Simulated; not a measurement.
# GeP+ (triplet): SPW92, PBE over a scan of the distance Ge1–P2, cc-pVDZ

Aim: run GeP+ (triplet) with these functionals over a scan of the distance Ge1–P2, and hold them against the top wave-function level at the same points.

Computed with an electronic-structure code, Gaussian basis. Level: cc-pVDZ, all electrons in the functionals.

The runs, in order: SPW92, PBE, at 1.833 Å; 2.118 Å; 2.304 Å; 2.477 Å; 2.846 Å; 3.149 Å; 3.696 Å; 4.223 Å; 5.010 Å; 6.077 Å; 7.866 Å.

7 further runs of the same task are left out: 4 for a known fault of the program, 3 that didn't finish. Runs told in other sessions of the task aren't counted.

**1. What is computed**

The geometry derives from a PBE0/def2-TZVP stationary point (not a proven minimum). One bond is set to the value named and the two fragments are kept rigid. No spin-orbit coupling is included. The filled d shell of Ge may be among the frozen orbitals whatever the setting's name suggests.

2 atoms, charge 1, spin multiplicity 3.

Atoms are counted from 1 here; the program's logs count them from 0.

Bond lengths: Ge1–P2 2.304 Å.

As a file:

```xyz
2
GeP
Ge    0.0000    0.0000    0.0000
P     0.0000    0.0000    2.3035
```

No dispersion term is added.

The geometry shown and the zero of energy belong to the point 2.304 Å. The yardstick, FCI, and other wave-function levels (R restricted, U unrestricted, valence and pair active spaces) come from earlier runs.

**2. SPW92, 1.833 Å**

File in.yaml:

```yaml
crystal:
  periodic: [false, false, false]
  atoms:
    - {symbol: Ge, position_ang: [0.000000, 0.000000, 0.000000]}
    - {symbol: P, position_ang: [0.000000, 0.000000, 1.833000]}
basis:
  gaussian: {orbitals: cc-pVDZ}
total_charge: 1
magnetization: {spin_polarized: true, initial_magnetization: 2}
hamiltonian: {xc: {name: SPW92}}
```

Launch:

```console
> dft run in.yaml --threads 1 --pin off --events-out ev --progress --plain --max-ram 4096MiB --backend cpu
```

What it wrote:

```text
Functional definition: SPW92
  name "SPW92"
  cite "Dirac, Proc. Camb. Phil. Soc. 26, 376 (1930) doi:10.1017/S0305004100016108"
  cite "Slater, Phys. Rev. 81, 385 (1951) doi:10.1103/PhysRev.81.385"
  cite "Perdew & Wang, Phys. Rev. B 45, 13244 (1992) doi:10.1103/PhysRevB.45.13244"
  exchange = slater_x
  correlation = pw_c
521 factors; integrals over basis functions are off by at most 1.1e-3 eV
mean field evaluation 1: about -65670.0434 eV, gradient 2.1e1 eV
mean field evaluation 2: about -65653.0070 eV, gradient 4.7e1 eV
mean field evaluation 4: about -65673.2763 eV, gradient 5.3e0 eV
mean field evaluation 8: about -65673.4844 eV, gradient 1.5e0 eV
mean field evaluation 16: about -65670.0434 eV, gradient 2.1e1 eV
mean field evaluation 32: about -65672.1955 eV, gradient 5.8e0 eV
mean field -65673.50700779 eV, -2413.4568674344 hartree, gradient 5.6e-5 eV, S^2 2.001285; 6 other end points of the search recorded, 0 dependent functions left out
reference -65673.50703061 eV, -2413.4568682730 hartree; 24, 22 occupied and 21, 23 virtual orbitals, 521 factors
Total energy: -65673.50703061 eV, -2413.4568682730 hartree
```

It took 1.2 s on 1 thread of AMD EPYC 7R13, shared host.

From the report: ⟨S²⟩ of the determinant 2.001 (pure triplet: 2.00).

**3. SPW92, 2.118 Å**

in.yaml, as its differences from that of step 2:

```diff
@@ -4,3 +4,3 @@
     - {symbol: Ge, position_ang: [0.000000, 0.000000, 0.000000]}
-    - {symbol: P, position_ang: [0.000000, 0.000000, 1.833000]}
+    - {symbol: P, position_ang: [0.000000, 0.000000, 2.118000]}
 basis:
```

Same command.

What it wrote (excerpt; [...] marks lines left out):

```text
Functional definition: SPW92
  name "SPW92"
  cite "Dirac, Proc. Camb. Phil. Soc. 26, 376 (1930) doi:10.1017/S0305004100016108"
  cite "Slater, Phys. Rev. 81, 385 (1951) doi:10.1103/PhysRev.81.385"
  cite "Perdew & Wang, Phys. Rev. B 45, 13244 (1992) doi:10.1103/PhysRevB.45.13244"
[...]
521 factors; integrals over basis functions are off by at most 7.8e-4 eV
[...]
mean field -65675.03304217 eV, -2413.5129481635 hartree, gradient 2.7e-6 eV, S^2 2.003861; 8 other end points of the search recorded, 0 dependent functions left out
reference -65675.03306575 eV, -2413.5129490300 hartree; 24, 22 occupied and 21, 23 virtual orbitals, 521 factors
Total energy: -65675.03306575 eV, -2413.5129490300 hartree
```

Run time: 2.1 s. Hardware: 1 thread of AMD EPYC 7R13, shared host.

From the report: ⟨S²⟩ of the determinant 2.004 (pure triplet: 2.00).

**4. SPW92, 2.304 Å**

in.yaml, as its differences from that of step 3:

```diff
@@ -4,3 +4,3 @@
     - {symbol: Ge, position_ang: [0.000000, 0.000000, 0.000000]}
-    - {symbol: P, position_ang: [0.000000, 0.000000, 2.118000]}
+    - {symbol: P, position_ang: [0.000000, 0.000000, 2.303500]}
 basis:
```

The command is unchanged.

What it wrote:

```text
Functional definition: SPW92
  name "SPW92"
  cite "Dirac, Proc. Camb. Phil. Soc. 26, 376 (1930) doi:10.1017/S0305004100016108"
  cite "Slater, Phys. Rev. 81, 385 (1951) doi:10.1103/PhysRev.81.385"
  cite "Perdew & Wang, Phys. Rev. B 45, 13244 (1992) doi:10.1103/PhysRevB.45.13244"
  exchange = slater_x
  correlation = pw_c
521 factors; integrals over basis functions are off by at most 9.1e-4 eV
mean field evaluation 1: about -65673.2337 eV, gradient 1.6e1 eV
mean field evaluation 2: about -65648.8673 eV, gradient 4.8e1 eV
mean field evaluation 4: about -65675.1577 eV, gradient 4.7e0 eV
mean field evaluation 8: about -65675.3548 eV, gradient 2.2e-3 eV
mean field evaluation 16: about -65675.3548 eV, gradient 5.4e-6 eV
mean field evaluation 32: about -65674.8729 eV, gradient 5.7e-6 eV
mean field -65675.35482313 eV, -2413.5247733957 hartree, gradient 4.2e-6 eV, S^2 2.002643; 5 other end points of the search recorded, 0 dependent functions left out
reference -65675.35484725 eV, -2413.5247742820 hartree; 24, 22 occupied and 21, 23 virtual orbitals, 521 factors
Total energy: -65675.35484725 eV, -2413.5247742820 hartree
```

It took 1.1 s on 1 thread of AMD EPYC 7R13, shared host.

From the report: ⟨S²⟩ of the determinant 2.003 (pure triplet: 2.00).

**5. SPW92, 2.477 Å**

in.yaml, as its differences from that of step 4:

```diff
@@ -4,3 +4,3 @@
     - {symbol: Ge, position_ang: [0.000000, 0.000000, 0.000000]}
-    - {symbol: P, position_ang: [0.000000, 0.000000, 2.303500]}
+    - {symbol: P, position_ang: [0.000000, 0.000000, 2.477000]}
 basis:
```

The command is unchanged.

What it wrote:

```text
Functional definition: SPW92
  name "SPW92"
  cite "Dirac, Proc. Camb. Phil. Soc. 26, 376 (1930) doi:10.1017/S0305004100016108"
  cite "Slater, Phys. Rev. 81, 385 (1951) doi:10.1103/PhysRev.81.385"
  cite "Perdew & Wang, Phys. Rev. B 45, 13244 (1992) doi:10.1103/PhysRevB.45.13244"
  exchange = slater_x
  correlation = pw_c
521 factors; integrals over basis functions are off by at most 1.1e-3 eV
mean field evaluation 1: about -65672.3528 eV, gradient 1.7e1 eV
mean field evaluation 2: about -65633.2479 eV, gradient 5.5e1 eV
mean field evaluation 4: about -65674.8718 eV, gradient 6.2e0 eV
mean field evaluation 8: about -65675.2474 eV, gradient 5.9e-3 eV
mean field evaluation 16: about -65674.4022 eV, gradient 3.3e0 eV
mean field evaluation 32: about -65674.5788 eV, gradient 5.0e-1 eV
mean field -65675.24740529 eV, -2413.5208258628 hartree, gradient 1.4e-5 eV, S^2 2.003302; 5 other end points of the search recorded, 0 dependent functions left out
reference -65675.24742985 eV, -2413.5208267656 hartree; 24, 22 occupied and 21, 23 virtual orbitals, 521 factors
Total energy: -65675.24742985 eV, -2413.5208267656 hartree
```

It took 1.2 s on 1 thread of AMD EPYC 7R13, shared host.

From the report: ⟨S²⟩ of the determinant 2.003 (pure triplet: 2.00).

From 2.304 Å: +2.5 kcal/mol.

**6. SPW92, 2.846 Å**

in.yaml, as its differences from that of step 5:

```diff
@@ -4,3 +4,3 @@
     - {symbol: Ge, position_ang: [0.000000, 0.000000, 0.000000]}
-    - {symbol: P, position_ang: [0.000000, 0.000000, 2.477000]}
+    - {symbol: P, position_ang: [0.000000, 0.000000, 2.846000]}
 basis:
```

The command is unchanged.

What it wrote (excerpt; [...] marks lines left out):

```text
Functional definition: SPW92
  name "SPW92"
  cite "Dirac, Proc. Camb. Phil. Soc. 26, 376 (1930) doi:10.1017/S0305004100016108"
  cite "Slater, Phys. Rev. 81, 385 (1951) doi:10.1103/PhysRev.81.385"
  cite "Perdew & Wang, Phys. Rev. B 45, 13244 (1992) doi:10.1103/PhysRevB.45.13244"
[...]
521 factors; integrals over basis functions are off by at most 8.9e-4 eV
[...]
mean field -65674.50073755 eV, -2413.4933863294 hartree, gradient 2.1e-5 eV, S^2 2.008617; 10 other end points of the search recorded, 0 dependent functions left out
reference -65674.50076287 eV, -2413.4933872601 hartree; 24, 22 occupied and 21, 23 virtual orbitals, 521 factors
Total energy: -65674.50076287 eV, -2413.4933872601 hartree
```

Wall time 2.1 s (1 thread of AMD EPYC 7R13, shared host).

From the report: ⟨S²⟩ of the determinant 2.009 (pure triplet: 2.00).

From 2.304 Å: +19.7 kcal/mol.

**7. SPW92, 3.149 Å**

in.yaml, as its differences from that of step 6:

```diff
@@ -4,3 +4,3 @@
     - {symbol: Ge, position_ang: [0.000000, 0.000000, 0.000000]}
-    - {symbol: P, position_ang: [0.000000, 0.000000, 2.846000]}
+    - {symbol: P, position_ang: [0.000000, 0.000000, 3.149000]}
 basis:
```

Same command.

What it wrote (excerpt; [...] marks lines left out):

```text
Functional definition: SPW92
  name "SPW92"
  cite "Dirac, Proc. Camb. Phil. Soc. 26, 376 (1930) doi:10.1017/S0305004100016108"
  cite "Slater, Phys. Rev. 81, 385 (1951) doi:10.1103/PhysRev.81.385"
  cite "Perdew & Wang, Phys. Rev. B 45, 13244 (1992) doi:10.1103/PhysRevB.45.13244"
[...]
521 factors; integrals over basis functions are off by at most 7.3e-4 eV
[...]
mean field -65673.79061567 eV, -2413.4672898318 hartree, gradient 2.2e-5 eV, S^2 2.028593; 14 other end points of the search recorded, 0 dependent functions left out
reference -65673.79064178 eV, -2413.4672907913 hartree; 24, 22 occupied and 21, 23 virtual orbitals, 521 factors
Total energy: -65673.79064178 eV, -2413.4672907913 hartree
```

Wall time 2.6 s (1 thread of AMD EPYC 7R13, shared host).

From the report: ⟨S²⟩ of the determinant 2.029 (pure triplet: 2.00).

From 2.304 Å: +36.1 kcal/mol.

**8. SPW92, 3.696 Å**

in.yaml, as its differences from that of step 7:

```diff
@@ -4,3 +4,3 @@
     - {symbol: Ge, position_ang: [0.000000, 0.000000, 0.000000]}
-    - {symbol: P, position_ang: [0.000000, 0.000000, 3.149000]}
+    - {symbol: P, position_ang: [0.000000, 0.000000, 3.696000]}
 basis:
```

The command is unchanged.

What it wrote (excerpt; [...] marks lines left out):

```text
Functional definition: SPW92
  name "SPW92"
  cite "Dirac, Proc. Camb. Phil. Soc. 26, 376 (1930) doi:10.1017/S0305004100016108"
  cite "Slater, Phys. Rev. 81, 385 (1951) doi:10.1103/PhysRev.81.385"
  cite "Perdew & Wang, Phys. Rev. B 45, 13244 (1992) doi:10.1103/PhysRevB.45.13244"
[...]
523 factors; integrals over basis functions are off by at most 2.5e-4 eV
[...]
mean field -65672.82467314 eV, -2413.4317920986 hartree, gradient 3.1e-6 eV, S^2 2.315157; 12 other end points of the search recorded, 0 dependent functions left out
reference -65672.82470125 eV, -2413.4317931317 hartree; 24, 22 occupied and 21, 23 virtual orbitals, 523 factors
Total energy: -65672.82470125 eV, -2413.4317931317 hartree
```

Run time: 2.3 s. Hardware: 1 thread of AMD EPYC 7R13, shared host.

From the report: ⟨S²⟩ of the determinant 2.315 (pure triplet: 2.00).

From 2.304 Å: +58.3 kcal/mol.

**9. SPW92, 4.223 Å**

in.yaml, as its differences from that of step 8:

```diff
@@ -4,3 +4,3 @@
     - {symbol: Ge, position_ang: [0.000000, 0.000000, 0.000000]}
-    - {symbol: P, position_ang: [0.000000, 0.000000, 3.696000]}
+    - {symbol: P, position_ang: [0.000000, 0.000000, 4.223000]}
 basis:
```

The command is unchanged.

What it wrote (excerpt; [...] marks lines left out):

```text
Functional definition: SPW92
  name "SPW92"
  cite "Dirac, Proc. Camb. Phil. Soc. 26, 376 (1930) doi:10.1017/S0305004100016108"
  cite "Slater, Phys. Rev. 81, 385 (1951) doi:10.1103/PhysRev.81.385"
  cite "Perdew & Wang, Phys. Rev. B 45, 13244 (1992) doi:10.1103/PhysRevB.45.13244"
[...]
523 factors; integrals over basis functions are off by at most 2.1e-4 eV
[...]
mean field -65672.42547757 eV, -2413.4171219318 hartree, gradient 8.3e-6 eV, S^2 2.867636; 26 other end points of the search recorded, 0 dependent functions left out
reference -65672.42550679 eV, -2413.4171230059 hartree; 24, 22 occupied and 21, 23 virtual orbitals, 523 factors
Total energy: -65672.42550679 eV, -2413.4171230059 hartree
```

It took 5.5 s on 1 thread of AMD EPYC 7R13, shared host.

From the report: ⟨S²⟩ of the determinant 2.868 (pure triplet: 2.00). The determinant of SPW92 (⟨S²⟩ 2.87) is far from a pure spin state, so its energy mixes those of several spin states; that is harmless only where they are near-degenerate.

From 2.304 Å: +67.6 kcal/mol.

**10. SPW92, 5.010 Å**

in.yaml, as its differences from that of step 9:

```diff
@@ -4,3 +4,3 @@
     - {symbol: Ge, position_ang: [0.000000, 0.000000, 0.000000]}
-    - {symbol: P, position_ang: [0.000000, 0.000000, 4.223000]}
+    - {symbol: P, position_ang: [0.000000, 0.000000, 5.010000]}
 basis:
```

Launched as before.

What it wrote (excerpt; [...] marks lines left out):

```text
Functional definition: SPW92
  name "SPW92"
  cite "Dirac, Proc. Camb. Phil. Soc. 26, 376 (1930) doi:10.1017/S0305004100016108"
  cite "Slater, Phys. Rev. 81, 385 (1951) doi:10.1103/PhysRev.81.385"
  cite "Perdew & Wang, Phys. Rev. B 45, 13244 (1992) doi:10.1103/PhysRevB.45.13244"
[...]
522 factors; integrals over basis functions are off by at most 1.5e-4 eV
[...]
mean field -65672.25671744 eV, -2413.4109201114 hartree, gradient 2.9e-6 eV, S^2 3.000246; 17 other end points of the search recorded, 0 dependent functions left out
reference -65672.25674858 eV, -2413.4109212560 hartree; 24, 22 occupied and 21, 23 virtual orbitals, 522 factors
Total energy: -65672.25674858 eV, -2413.4109212560 hartree
```

It took 6 s on 1 thread of AMD EPYC 7R13, shared host.

From the report: ⟨S²⟩ of the determinant 3.000 (pure triplet: 2.00). The determinant of SPW92 (⟨S²⟩ 3.00) is far from a pure spin state, so its energy mixes those of several spin states; that is harmless only where they are near-degenerate.

From 2.304 Å: +71.4 kcal/mol.

**11. SPW92, 6.077 Å**

in.yaml, as its differences from that of step 10:

```diff
@@ -4,3 +4,3 @@
     - {symbol: Ge, position_ang: [0.000000, 0.000000, 0.000000]}
-    - {symbol: P, position_ang: [0.000000, 0.000000, 5.010000]}
+    - {symbol: P, position_ang: [0.000000, 0.000000, 6.077000]}
 basis:
```

Launched as before.

What it wrote (excerpt; [...] marks lines left out):

```text
Functional definition: SPW92
  name "SPW92"
  cite "Dirac, Proc. Camb. Phil. Soc. 26, 376 (1930) doi:10.1017/S0305004100016108"
  cite "Slater, Phys. Rev. 81, 385 (1951) doi:10.1103/PhysRev.81.385"
  cite "Perdew & Wang, Phys. Rev. B 45, 13244 (1992) doi:10.1103/PhysRevB.45.13244"
[...]
521 factors; integrals over basis functions are off by at most 1.2e-4 eV
[...]
mean field -65672.24132904 eV, -2413.4103545982 hartree, gradient 2.7e-6 eV, S^2 2.997865; 15 other end points of the search recorded, 0 dependent functions left out
reference -65672.24136239 eV, -2413.4103558237 hartree; 24, 22 occupied and 21, 23 virtual orbitals, 521 factors
Total energy: -65672.24136239 eV, -2413.4103558237 hartree
```

It took 13 s on 1 thread of AMD EPYC 7R13, shared host.

From the report: ⟨S²⟩ of the determinant 2.998 (pure triplet: 2.00). The determinant of SPW92 (⟨S²⟩ 3.00) is far from a pure spin state, so its energy mixes those of several spin states; that is harmless only where they are near-degenerate.

From 2.304 Å: +71.8 kcal/mol.

**12. SPW92, 7.866 Å**

in.yaml, as its differences from that of step 11:

```diff
@@ -4,3 +4,3 @@
     - {symbol: Ge, position_ang: [0.000000, 0.000000, 0.000000]}
-    - {symbol: P, position_ang: [0.000000, 0.000000, 6.077000]}
+    - {symbol: P, position_ang: [0.000000, 0.000000, 7.866000]}
 basis:
```

The command is unchanged.

What it wrote (excerpt; [...] marks lines left out):

```text
Functional definition: SPW92
  name "SPW92"
  cite "Dirac, Proc. Camb. Phil. Soc. 26, 376 (1930) doi:10.1017/S0305004100016108"
  cite "Slater, Phys. Rev. 81, 385 (1951) doi:10.1103/PhysRev.81.385"
  cite "Perdew & Wang, Phys. Rev. B 45, 13244 (1992) doi:10.1103/PhysRevB.45.13244"
[...]
521 factors; integrals over basis functions are off by at most 9.9e-5 eV
[...]
mean field -65672.32700324 eV, -2413.4135030671 hartree, gradient 7.5e-7 eV, S^2 3.001303; 11 other end points of the search recorded, 0 dependent functions left out
reference -65672.32704059 eV, -2413.4135044396 hartree; 24, 22 occupied and 21, 23 virtual orbitals, 521 factors
Total energy: -65672.32704059 eV, -2413.4135044396 hartree
```

Run time: 6.5 s. Hardware: 1 thread of AMD EPYC 7R13, shared host.

From the report: ⟨S²⟩ of the determinant 3.001 (pure triplet: 2.00). The determinant of SPW92 (⟨S²⟩ 3.00) is far from a pure spin state, so its energy mixes those of several spin states; that is harmless only where they are near-degenerate.

From 2.304 Å: +69.8 kcal/mol.

**13. PBE, 1.833 Å**

File in.yaml:

```yaml
crystal:
  periodic: [false, false, false]
  atoms:
    - {symbol: Ge, position_ang: [0.000000, 0.000000, 0.000000]}
    - {symbol: P, position_ang: [0.000000, 0.000000, 1.833000]}
basis:
  gaussian: {orbitals: cc-pVDZ}
total_charge: 1
magnetization: {spin_polarized: true, initial_magnetization: 2}
hamiltonian: {xc: {name: PBE}}
output: {orbitals: {seedname: orbitals}}
```

Launched as before.

What it wrote:

```text
Functional definition: PBE
  name "PBE"
  cite "Perdew, Burke & Ernzerhof, Phys. Rev. Lett. 77, 3865 (1996) doi:10.1103/PhysRevLett.77.3865"
  parent pbe
  parameter kappa = 0.804
  parameter beta = 0.06672455060314922
  exchange = pbe_x(kappa = kappa, mu = beta*pi^2/3)
  correlation = pbe_c(beta = beta)
521 factors; integrals over basis functions are off by at most 1.1e-3 eV
mean field evaluation 1: about -65777.6339 eV, gradient 2.1e1 eV
mean field evaluation 2: about -65760.0094 eV, gradient 4.7e1 eV
mean field evaluation 4: about -65781.0717 eV, gradient 2.5e0 eV
mean field evaluation 8: about -65781.1187 eV, gradient 2.5e-2 eV
mean field evaluation 16: about -65779.7997 eV, gradient 6.0e0 eV
mean field evaluation 32: about -65780.2687 eV, gradient 7.9e-1 eV
mean field -65781.11872783 eV, -2417.4115252039 hartree, gradient 2.3e-5 eV, S^2 2.002335; 7 other end points of the search recorded, 0 dependent functions left out
reference -65781.11875361 eV, -2417.4115261514 hartree; 24, 22 occupied and 21, 23 virtual orbitals, 521 factors
Total energy: -65781.11875361 eV, -2417.4115261514 hartree
```

Run time: 2 s. Hardware: 1 thread of AMD EPYC 7R13, shared host.

From the report: ⟨S²⟩ of the determinant 2.002 (pure triplet: 2.00).

**14. PBE, 2.118 Å**

in.yaml, as its differences from that of step 13:

```diff
@@ -4,3 +4,3 @@
     - {symbol: Ge, position_ang: [0.000000, 0.000000, 0.000000]}
-    - {symbol: P, position_ang: [0.000000, 0.000000, 1.833000]}
+    - {symbol: P, position_ang: [0.000000, 0.000000, 2.118000]}
 basis:
```

Launched as before.

What it wrote:

```text
Functional definition: PBE
  name "PBE"
  cite "Perdew, Burke & Ernzerhof, Phys. Rev. Lett. 77, 3865 (1996) doi:10.1103/PhysRevLett.77.3865"
  parent pbe
  parameter kappa = 0.804
  parameter beta = 0.06672455060314922
  exchange = pbe_x(kappa = kappa, mu = beta*pi^2/3)
  correlation = pbe_c(beta = beta)
521 factors; integrals over basis functions are off by at most 7.8e-4 eV
mean field evaluation 1: about -65778.5866 eV, gradient 2.2e1 eV
mean field evaluation 2: about -65744.7237 eV, gradient 5.6e1 eV
mean field evaluation 4: about -65782.4362 eV, gradient 6.0e0 eV
mean field evaluation 8: about -65782.7458 eV, gradient 5.3e-2 eV
mean field evaluation 16: about -65782.8304 eV, gradient 7.7e-1 eV
mean field evaluation 32: about -65782.8410 eV, gradient 1.1e-5 eV
mean field evaluation 64: about -65782.8002 eV, gradient 9.2e-1 eV
mean field -65782.84103437 eV, -2417.4748188019 hartree, gradient 2.5e-6 eV, S^2 2.004303; 5 other end points of the search recorded, 0 dependent functions left out
reference -65782.84106155 eV, -2417.4748198009 hartree; 24, 22 occupied and 21, 23 virtual orbitals, 521 factors
Total energy: -65782.84106155 eV, -2417.4748198009 hartree
```

Run time: 3.5 s. Hardware: 1 thread of AMD EPYC 7R13, shared host.

From the report: ⟨S²⟩ of the determinant 2.004 (pure triplet: 2.00).

**15. PBE, 2.304 Å**

in.yaml, as its differences from that of step 14:

```diff
@@ -4,3 +4,3 @@
     - {symbol: Ge, position_ang: [0.000000, 0.000000, 0.000000]}
-    - {symbol: P, position_ang: [0.000000, 0.000000, 2.118000]}
+    - {symbol: P, position_ang: [0.000000, 0.000000, 2.303500]}
 basis:
```

Launched as before.

What it wrote:

```text
Functional definition: PBE
  name "PBE"
  cite "Perdew, Burke & Ernzerhof, Phys. Rev. Lett. 77, 3865 (1996) doi:10.1103/PhysRevLett.77.3865"
  parent pbe
  parameter kappa = 0.804
  parameter beta = 0.06672455060314922
  exchange = pbe_x(kappa = kappa, mu = beta*pi^2/3)
  correlation = pbe_c(beta = beta)
521 factors; integrals over basis functions are off by at most 9.1e-4 eV
mean field evaluation 1: about -65781.1291 eV, gradient 1.5e1 eV
mean field evaluation 2: about -65756.3825 eV, gradient 4.8e1 eV
mean field evaluation 4: about -65783.0921 eV, gradient 4.0e0 eV
mean field evaluation 8: about -65783.2330 eV, gradient 8.9e-3 eV
mean field evaluation 16: about -65783.2330 eV, gradient 2.2e-5 eV
mean field evaluation 32: about -65782.7198 eV, gradient 1.2e-5 eV
mean field -65783.23300298 eV, -2417.4892233828 hartree, gradient 2.2e-5 eV, S^2 2.004429; 5 other end points of the search recorded, 0 dependent functions left out
reference -65783.23303100 eV, -2417.4892244125 hartree; 24, 22 occupied and 21, 23 virtual orbitals, 521 factors
Total energy: -65783.23303100 eV, -2417.4892244125 hartree
```

It took 2 s on 1 thread of AMD EPYC 7R13, shared host.

From the report: ⟨S²⟩ of the determinant 2.004 (pure triplet: 2.00).

(Continued in part 2 of 2.)
